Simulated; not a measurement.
# SrPb2N2: single points about a listed cell

A set of self-consistent runs on SrPb2N2 under moves of single atoms, further strains and shifts, to map its energy surface near the listed cell.

Program: an electronic-structure code. Level of theory: DFT PBE, scalar-relativistic, plane waves, PAW. These are calculated values, not measurements.

**1. The structure to begin with**

The structure is trigonal, space group P-3m1 (No. 164). Conventional cell: a = 3.582 Å, b = 3.582 Å, c = 9.485 Å, α = 90.00°, β = 90.00°, γ = 120.00°. Sr (site symmetry -3m) is surrounded by 6 N at 2.64 Å. Pb (site symmetry 3m) has 3 N at 2.43 Å as nearest neighbours. N (site symmetry 3m) is surrounded by 3 Pb at 2.43 Å and 3 Sr at 2.64 Å.

Structure file:

```
Sr Pb N
1.0
     3.58243    0.00000    0.00000
    -1.79121    3.10247    0.00000
     0.00000    0.00000    9.48496
Sr Pb N
1 2 2
Direct
  0.00000 0.00000 0.50000
  0.66667 0.33333 0.19386
  0.33333 0.66667 0.80614
  0.66667 0.33333 0.67233
  0.33333 0.66667 0.32767
```

The structure comes from the Materials Project (structure only).

**2. One atom moved**

Against the listed cell: atom 4 (N) moved by 0.38 Å.

input.yaml

```yaml
crystal:
  lattice:
    - [3.5824279516, 0.0, 0.0]
    - [-1.7912139758, 3.1024736133, 0.0]
    - [0.0, 0.0, 9.4849625017]
  atoms:
    - { symbol: Sr, position: [0.0, 0.0, 0.5] }
    - { symbol: Pb, position: [0.6666666667, 0.3333333333, 0.19386487] }
    - { symbol: Pb, position: [0.3333333333, 0.6666666667, 0.80613513] }
    - { symbol: "N", position: [0.6666666667, 0.3333333333, 0.711864996] }
    - { symbol: "N", position: [0.3333333333, 0.6666666667, 0.32767127] }
basis:
  ecutwfc: 420
kpoints:
  mp_grid: { grid: [12, 12, 4] }
hamiltonian:
  xc: pbe
scf:
  occupations: { method: gaussian, width: 0.05 }
output:
  forces: true
  stress: true
  eigenvalues: true
  populations: true
```

Started as:

```
$ dft run input.yaml --threads 1 --pin off --max-ram 1331MiB --backend cpu --events-out ev --progress --plain --runs-dir out
```

Log (excerpt; [...] marks lines left out):

```text
Warning: RAYON_NUM_THREADS=1 ignored (pool sized by the plan → 1); use --threads N
[...]
Pseudopotentials: kind: paw
Pseudopotential: Sr, paw, valence charge 10, recommended cutoff 420 eV (normal), Sr.paw
Pseudopotential: Pb, paw, valence charge 14, recommended cutoff 420 eV (normal), Pb.paw
Pseudopotential: N, paw, valence charge 5, recommended cutoff 420 eV (normal), N.paw
Functional definition: PBE
[...]
Crystal: 5 atoms, lattice volume = 105.420 Å³
Basis set: ecut = 420 eV, 2017 PW (Γ), exchange–correlation on 48×48×128 points (8 copies of the dense FFT grid, shifted against one another)
Bands: 29, of which v1, the nominal top of the filled ones, is band 24 counted from 1 (23 counted from 0)
Symmetry: 6 space group operations
Space group: P3m1 (ITA 156), of the structure as read, at distance tolerance 4.7e-5 Å
k-points: 69 of 576 (time reversal used)
[...]
SCF iter   1: F=—  HF=-28124.861379 eV  |F-HF|=—  |Δ(HF+E_count)|=         —  Δρ=3.66e-3  dr2=7.99e-2  ethr=1.77e-3  ⟨swp⟩=9.6  Hψ=12366  notcnv=0
[...]
SCF iter   8: F=-28124.846409 eV  HF=-28124.846409 eV  |F-HF|=3.71e-8  |Δ(HF+E_count)|=   9.83e-7  Δρ=6.83e-6  dr2=5.35e-8  ethr=2.08e-10  ⟨swp⟩=11.2  Hψ=13478  notcnv=0
[...]
SCF converged after 8 iterations
Free energy (F): -28124.846409 eV
[...]
E sigma→0 (E₀):  -28124.846409 eV
Fermi energy:    9.968639 eV
[...]
--- Forces (eV/Å), atoms counted from 1 ---
  atom   1  Sr     0.00000000     0.00000000     0.13614923
  atom   2  Pb    -0.00000000     0.00000000    -0.53037801
  atom   3  Pb     0.00000000     0.00000000     2.95018503
  atom   4  N     -0.00000000    -0.00000000    -3.39928416
  atom   5  N      0.00000000     0.00000000     0.84321576
[...]
--- Stress (GPa, compression-positive) ---
        5.758141       0.000000       0.000000
        0.000000       5.758141      -0.000000
        0.000000       0.000000       2.334445
  P = ⅓ Tr σ = 4.6169 GPa (46.169 kbar)
--- Band table (eV; the first three rows and the last of 69) ---
[...]
--- Löwdin populations: 5 sites ---
  site symbol       q [e]
     0     Sr      8.3827
     1     Pb     13.5190
     2     Pb     13.4815
     3      N      6.0480
     4      N      6.1184
  spilling = 0.009384 (of n_electrons = 48.000000)
```

Wall time 48 s (1 thread of an Arm CPU, shared host); peak memory 0.42 GiB.

Site by site:

| atom | Löwdin electrons |
| --- | --- |
| Sr1 | 8.38 |
| Pb2 | 13.52 |
| Pb3 | 13.48 |
| N4 | 6.05 |
| N5 | 6.12 |

The Löwdin counts miss 0.45 of the 48 electrons, which the atomic orbitals do not span, so they are no charges.

**3. Changed: ecutrho_ratio 12**

Edit input.yaml of step 2 so:

```diff
@@ -13,2 +13,3 @@
   ecutwfc: 420
+  ecutrho_ratio: 12
 kpoints:
@@ -21,4 +22,3 @@
   forces: true
+  eigenvalues: true
   stress: true
-  eigenvalues: true
-  populations: true
```

Started as:

```
$ dft run input.yaml --threads 1 --pin off --max-ram 1331MiB --backend cpu --events-out ev --progress --plain --runs-dir out
```

Log (excerpt; [...] marks lines left out):

```text
Warning: RAYON_NUM_THREADS=1 ignored (pool sized by the plan → 1); use --threads N
[...]
Pseudopotentials: kind: paw
Pseudopotential: Sr, paw, valence charge 10, recommended cutoff 420 eV (normal), Sr.paw
Pseudopotential: Pb, paw, valence charge 14, recommended cutoff 420 eV (normal), Pb.paw
Pseudopotential: N, paw, valence charge 5, recommended cutoff 420 eV (normal), N.paw
Functional definition: PBE
[...]
Crystal: 5 atoms, lattice volume = 105.420 Å³
Basis set: ecut = 420 eV, 2017 PW (Γ), exchange–correlation on 90×90×240 points (8 copies of the dense FFT grid, shifted against one another)
Bands: 29, of which v1, the nominal top of the filled ones, is band 24 counted from 1 (23 counted from 0)
Symmetry: 6 space group operations
Space group: P3m1 (ITA 156), of the structure as read, at distance tolerance 4.7e-5 Å
k-points: 69 of 576 (time reversal used)
[...]
SCF iter   1: F=—  HF=-28124.861445 eV  |F-HF|=—  |Δ(HF+E_count)|=         —  Δρ=3.66e-3  dr2=7.99e-2  ethr=1.77e-3  ⟨swp⟩=9.6  Hψ=12366  notcnv=0
[...]
SCF iter   8: F=-28124.846426 eV  HF=-28124.846426 eV  |F-HF|=3.80e-8  |Δ(HF+E_count)|=   9.85e-7  Δρ=6.88e-6  dr2=5.43e-8  ethr=2.08e-10  ⟨swp⟩=6.4  Hψ=12132  notcnv=0
[...]
SCF converged after 8 iterations
Free energy (F): -28124.846426 eV
[...]
E sigma→0 (E₀):  -28124.846426 eV
Fermi energy:    9.968640 eV
[...]
--- Forces (eV/Å), atoms counted from 1 ---
  atom   1  Sr     0.00000000     0.00000000     0.13615179
  atom   2  Pb    -0.00000000    -0.00000000    -0.53037991
  atom   3  Pb     0.00000000     0.00000000     2.95018686
  atom   4  N     -0.00000000    -0.00000000    -3.39928506
  atom   5  N      0.00000000     0.00000000     0.84321401
[...]
--- Stress (GPa, compression-positive) ---
        5.758163       0.000000       0.000000
        0.000000       5.758163       0.000000
        0.000000      -0.000000       2.334461
  P = ⅓ Tr σ = 4.6169 GPa (46.169 kbar)
--- Band table (eV; the first three rows and the last of 69) ---
[... band rows left out ...]
[...]
```

It took 42 s on 1 thread of an Arm CPU, shared host; peak memory 0.58 GiB.

| run | ending | energy change | pressure (GPa) | gap (eV) | force (eV/Å) | cycles | time |
| --- | --- | --- | --- | --- | --- | --- | --- |
| step 2 | converged | 0 | 4.6 | 0.59 | 3.40 | 8 | 48 s |
| variant | converged | 0.0 meV/atom | 4.6 | 0.59 | 3.40 | 8 | 42 s |

Changing the numerical grids hardly moves the energy: 0.0 meV/atom.

**4. A single atom displaced**

The change: atom 5 (N) moved by 0.38 Å.

Edit input.yaml of step 2 so:

```diff
@@ -9,4 +9,4 @@
     - { symbol: Pb, position: [0.3333333333, 0.6666666667, 0.80613513] }
-    - { symbol: "N", position: [0.6666666667, 0.3333333333, 0.711864996] }
-    - { symbol: "N", position: [0.3333333333, 0.6666666667, 0.32767127] }
+    - { symbol: "N", position: [0.6666666667, 0.3333333333, 0.67232873] }
+    - { symbol: "N", position: [0.4380109445, 0.6666666667, 0.32767127] }
 basis:
```

Started as:

```
$ dft run input.yaml --threads 1 --pin off --max-ram 1331MiB --backend cpu --events-out ev --progress --plain --runs-dir out
```

Log (excerpt; [...] marks lines left out):

```text
Warning: RAYON_NUM_THREADS=1 ignored (pool sized by the plan → 1); use --threads N
[...]
Pseudopotentials: kind: paw
Pseudopotential: Sr, paw, valence charge 10, recommended cutoff 420 eV (normal), Sr.paw
Pseudopotential: Pb, paw, valence charge 14, recommended cutoff 420 eV (normal), Pb.paw
Pseudopotential: N, paw, valence charge 5, recommended cutoff 420 eV (normal), N.paw
Functional definition: PBE
[...]
Crystal: 5 atoms, lattice volume = 105.420 Å³
Basis set: ecut = 420 eV, 2017 PW (Γ), exchange–correlation on 48×48×128 points (8 copies of the dense FFT grid, shifted against one another)
Bands: 29, of which v1, the nominal top of the filled ones, is band 24 counted from 1 (23 counted from 0)
Symmetry: 1 space group operations
Space group: P1 (ITA 1), of the structure as read, at distance tolerance 4.7e-5 Å
k-points: 292 of 576 (time reversal used)
[...]
SCF converged after 8 iterations
Free energy (F): -28125.184725 eV
[...]
E sigma→0 (E₀):  -28125.184725 eV
Fermi energy:    9.757592 eV
[...]
--- Forces (eV/Å), atoms counted from 1 ---
  atom   1  Sr     0.57901185     0.27376448     0.49338917
  atom   2  Pb     1.17640723    -0.47672825    -0.97281044
  atom   3  Pb     0.00228584    -0.00614408     0.18245877
  atom   4  N      0.16915984     0.00506784    -0.18167790
  atom   5  N     -1.92685603     0.20403311     0.47866523
[...]
--- Stress (GPa, compression-positive) ---
        3.604325       0.430909      -0.098461
        0.430909       2.886786       1.613400
       -0.098461       1.613401       3.787189
  P = ⅓ Tr σ = 3.4261 GPa (34.261 kbar)
--- Band table (eV; the first three rows and the last of 292) ---
[...]
--- Löwdin populations: 5 sites ---
  site symbol       q [e]
     0     Sr      8.3329
     1     Pb     13.5228
     2     Pb     13.5484
     3      N      6.0827
     4      N      6.1058
  spilling = 0.008487 (of n_electrons = 48.000000)
```

It took 3.2 min on 1 thread of an Arm CPU, shared host; peak memory 0.82 GiB.

Per atom:

| atom | Löwdin electrons |
| --- | --- |
| Sr1 | 8.33 |
| Pb2 | 13.52 |
| Pb3 | 13.55 |
| N4 | 6.08 |
| N5 | 6.11 |

The Löwdin counts miss 0.41 of the 48 electrons, which the atomic orbitals do not span, so they are no charges.

**5. A single atom displaced**

Against the listed cell: atom 2 (Pb) moved by 0.37 Å.

input.yaml

```yaml
crystal:
  lattice:
    - [3.5824279516, 0.0, 0.0]
    - [-1.7912139758, 3.1024736133, 0.0]
    - [0.0, 0.0, 9.4849625017]
  atoms:
    - { symbol: Sr, position: [0.0, 0.0, 0.5] }
    - { symbol: Pb, position: [0.7496960556, 0.3062549403, 0.1814420481] }
    - { symbol: Pb, position: [0.3333333333, 0.6666666667, 0.80613513] }
    - { symbol: "N", position: [0.6666666667, 0.3333333333, 0.67232873] }
    - { symbol: "N", position: [0.3333333333, 0.6666666667, 0.32767127] }
basis:
  ecutwfc: 420
kpoints:
  mp_grid: { grid: [12, 12, 4] }
hamiltonian:
  xc: pbe
scf:
  occupations: { method: gaussian, width: 0.05 }
output:
  forces: true
  stress: true
  eigenvalues: true
```

Started as:

```
$ dft run input.yaml --threads 1 --pin off --max-ram 1331MiB --backend cpu --events-out ev --progress --plain --runs-dir out
```

Log (excerpt; [...] marks lines left out):

```text
Warning: RAYON_NUM_THREADS=1 ignored (pool sized by the plan → 1); use --threads N
[...]
Pseudopotentials: kind: paw
Pseudopotential: Sr, paw, valence charge 10, recommended cutoff 420 eV (normal), Sr.paw
Pseudopotential: Pb, paw, valence charge 14, recommended cutoff 420 eV (normal), Pb.paw
Pseudopotential: N, paw, valence charge 5, recommended cutoff 420 eV (normal), N.paw
Functional definition: PBE
[...]
Crystal: 5 atoms, lattice volume = 105.420 Å³
Basis set: ecut = 420 eV, 2017 PW (Γ), exchange–correlation on 48×48×128 points (8 copies of the dense FFT grid, shifted against one another)
Bands: 29, of which v1, the nominal top of the filled ones, is band 24 counted from 1 (23 counted from 0)
Symmetry: 1 space group operations
Space group: P1 (ITA 1), of the structure as read, at distance tolerance 4.7e-5 Å
k-points: 292 of 576 (time reversal used)
[...]
SCF iter   1: F=—  HF=-28125.383295 eV  |F-HF|=—  |Δ(HF+E_count)|=         —  Δρ=2.54e-3  dr2=4.67e-2  ethr=1.77e-3  ⟨swp⟩=9.2  Hψ=50270  notcnv=0
[...]
SCF iter   6: F=-28125.375796 eV  HF=-28125.375795 eV  |F-HF|=2.46e-8  |Δ(HF+E_count)|=   8.89e-7  Δρ=6.16e-6  dr2=3.97e-8  ethr=2.08e-10  ⟨swp⟩=8.9  Hψ=45571  notcnv=0
[...]
SCF converged after 6 iterations
Free energy (F): -28125.375796 eV
[...]
E sigma→0 (E₀):  -28125.375796 eV
Fermi energy:    9.784084 eV
[...]
--- Forces (eV/Å), atoms counted from 1 ---
  atom   1  Sr     0.04623630    -0.03209599    -0.32255795
  atom   2  Pb    -0.67316169    -0.00916836     0.48769053
  atom   3  Pb     0.02233780    -0.00363608     0.11787050
  atom   4  N      0.00199444    -0.00337618    -0.09303188
  atom   5  N      0.60258647     0.04827869    -0.18995910
[...]
--- Stress (GPa, compression-positive) ---
        1.859648      -0.737145       1.337910
       -0.737145       1.226995      -0.030924
        1.337911      -0.030924      -0.569595
  P = ⅓ Tr σ = 0.8390 GPa (8.390 kbar)
--- Band table (eV; the first three rows and the last of 292) ---
[... band rows left out ...]
[...]
```

Run time: 2.3 min. Hardware: 1 thread of an Arm CPU, shared host; peak memory 0.83 GiB.

Sizes of the forces (eV/Å): Sr1 0.33, Pb2 0.83, Pb3 0.12, N4 0.09, N5 0.63.

**6. A change within the space group**

What differs from the listed cell: strain xx, yy, zz, yz, xz, xy = +2.2, +2.2, +3.7, +0.0, +0.0, +0.0 %; atoms moved by 0.10 Å root mean square, at most 0.15 Å.

input.yaml

```yaml
crystal:
  lattice:
    - [3.6613130151, 0.0, 0.0]
    - [-1.8306565075, 3.1707900823, 0.0]
    - [0.0, 0.0, 9.8360958135]
  atoms:
    - { symbol: Sr, position: [0.0, 0.0, 0.5] }
    - { symbol: Pb, position: [0.6666666667, 0.3333333333, 0.2095169063] }
    - { symbol: Pb, position: [0.3333333333, 0.6666666667, 0.7904830937] }
    - { symbol: "N", position: [0.6666666667, 0.3333333333, 0.6780646786] }
    - { symbol: "N", position: [0.3333333333, 0.6666666667, 0.3219353214] }
basis:
  ecutwfc: 420
kpoints:
  mp_grid: { grid: [12, 12, 4] }
hamiltonian:
  xc: pbe
scf:
  occupations: { method: gaussian, width: 0.05 }
output:
  forces: true
  stress: true
  eigenvalues: true
```

Started as:

```
$ dft run input.yaml --threads 1 --pin off --max-ram 1331MiB --backend cpu --events-out ev --progress --plain --runs-dir out
```

Log (excerpt; [...] marks lines left out):

```text
Warning: RAYON_NUM_THREADS=1 ignored (pool sized by the plan → 1); use --threads N
[...]
Pseudopotentials: kind: paw
Pseudopotential: Sr, paw, valence charge 10, recommended cutoff 420 eV (normal), Sr.paw
Pseudopotential: Pb, paw, valence charge 14, recommended cutoff 420 eV (normal), Pb.paw
Pseudopotential: N, paw, valence charge 5, recommended cutoff 420 eV (normal), N.paw
Functional definition: PBE
[...]
Crystal: 5 atoms, lattice volume = 114.190 Å³
Basis set: ecut = 420 eV, 2241 PW (Γ), exchange–correlation on 50×50×144 points (8 copies of the dense FFT grid, shifted against one another)
Bands: 29, of which v1, the nominal top of the filled ones, is band 24 counted from 1 (23 counted from 0)
Symmetry: 12 space group operations
Space group: P-3m1 (ITA 164), of the structure as read, at distance tolerance 4.9e-5 Å
k-points: 69 of 576
[...]
SCF iter   1: F=—  HF=-28125.289188 eV  |F-HF|=—  |Δ(HF+E_count)|=         —  Δρ=3.04e-3  dr2=8.24e-2  ethr=1.77e-3  ⟨swp⟩=9.5  Hψ=12146  notcnv=0
[...]
SCF iter   7: F=-28125.274700 eV  HF=-28125.274700 eV  |F-HF|=6.41e-9  |Δ(HF+E_count)|=   8.45e-7  Δρ=4.86e-6  dr2=6.09e-8  ethr=2.08e-10  ⟨swp⟩=12.7  Hψ=12021  notcnv=0
[...]
SCF converged after 7 iterations
Free energy (F): -28125.274700 eV
[...]
E sigma→0 (E₀):  -28125.274700 eV
Entropy (-TS):   -0.000000 eV (-0.000 meV/atom)
Fermi energy:    8.652513 eV
[...]
--- Forces (eV/Å), atoms counted from 1 ---
  atom   1  Sr    -0.00000000     0.00000000     0.00000000
  atom   2  Pb    -0.00000000     0.00000000    -1.29918434
  atom   3  Pb     0.00000000    -0.00000000     1.29918434
  atom   4  N     -0.00000000     0.00000000    -1.56244333
  atom   5  N      0.00000000    -0.00000000     1.56244333
[...]
--- Stress (GPa, compression-positive) ---
        0.073847      -0.000000       0.000000
       -0.000000       0.073847      -0.000000
        0.000000      -0.000000       2.131774
  P = ⅓ Tr σ = 0.7598 GPa (7.598 kbar)
--- Band table (eV; the first three rows and the last of 69) ---
[...]
```

Wall time 26 s (1 thread of an Arm CPU, shared host); peak memory 0.46 GiB.

**7. A further run, with the input changed**

Edit input.yaml of step 6 so:

```diff
@@ -16,8 +16,9 @@
 hamiltonian:
-  xc: pbe
+  xc: lda+u
 scf:
   occupations: { method: gaussian, width: 0.05 }
+  max_iter: 80
 output:
   forces: true
+  eigenvalues: true
   stress: true
-  eigenvalues: true
```

Started as:

```
$ dft run input.yaml --threads 1 --pin off --max-ram 1331MiB --backend cpu --events-out ev --progress --plain --runs-dir out
```

Log:

```text
Error: YAML parse error: error: line 17 column 7: hamiltonian.xc: unknown variant `lda+u`, expected one of `lda`, `lda-pw`, `pw92`, `pbe`, `pbesol`, `rpbe`, `revpbe`, `blyp`, `pbe0`, `revpbe0`, `b3lyp`, `b3lyp5`, `hse06`, `wpbeh`, `hiss`, `lc_wpbe`, `cam_b3lyp`, `hf`, `r2scan`, `r2scanh`, `r2scan0`, `r2scan50`
  --> <input>:17:7
   |
15 |   mp_grid: { grid: [12, 12, 4] }
16 | hamiltonian:
17 |   xc: lda+u
   |       ^ hamiltonian.xc: unknown variant `lda+u`, expected one of `lda`, `lda-pw`, `pw92`, `pbe`, `pbesol`, `rpbe`, `revpbe`, `blyp`, `pbe0`, `revpbe0`, `b3lyp`, `b3lyp5`, `hse06`, `wpbeh`, `hiss`, `lc_wpbe`, `cam_b3lyp`, `hf`, `r2scan`, `r2scanh`, `r2scan0`, `r2scan50`
18 | scf:
19 |   occupations: { method: gaussian, width: 0.05 }
   |
```

Run time: 0.02 s. Hardware: 1 thread, shared host; peak memory 0.07 GiB.

**8. Why it ended so**

The program refused the input before any cycle. It says: «line 17 column 7: hamiltonian.xc: unknown variant `lda+u`, expected one of `lda`, `lda-pw`, `pw92`, `pbe`, `pbesol`, `rpbe`, `revpbe`, `blyp`, ...»

The suspect setting: hamiltonian.xc is lda+u. The method's name matches nothing in the program's list.

Fix: set hamiltonian.xc to pbe. Any name on the list would pass the check; a listed functional of a like name need not be the same functional.

(Continued in part 2 of 2.)
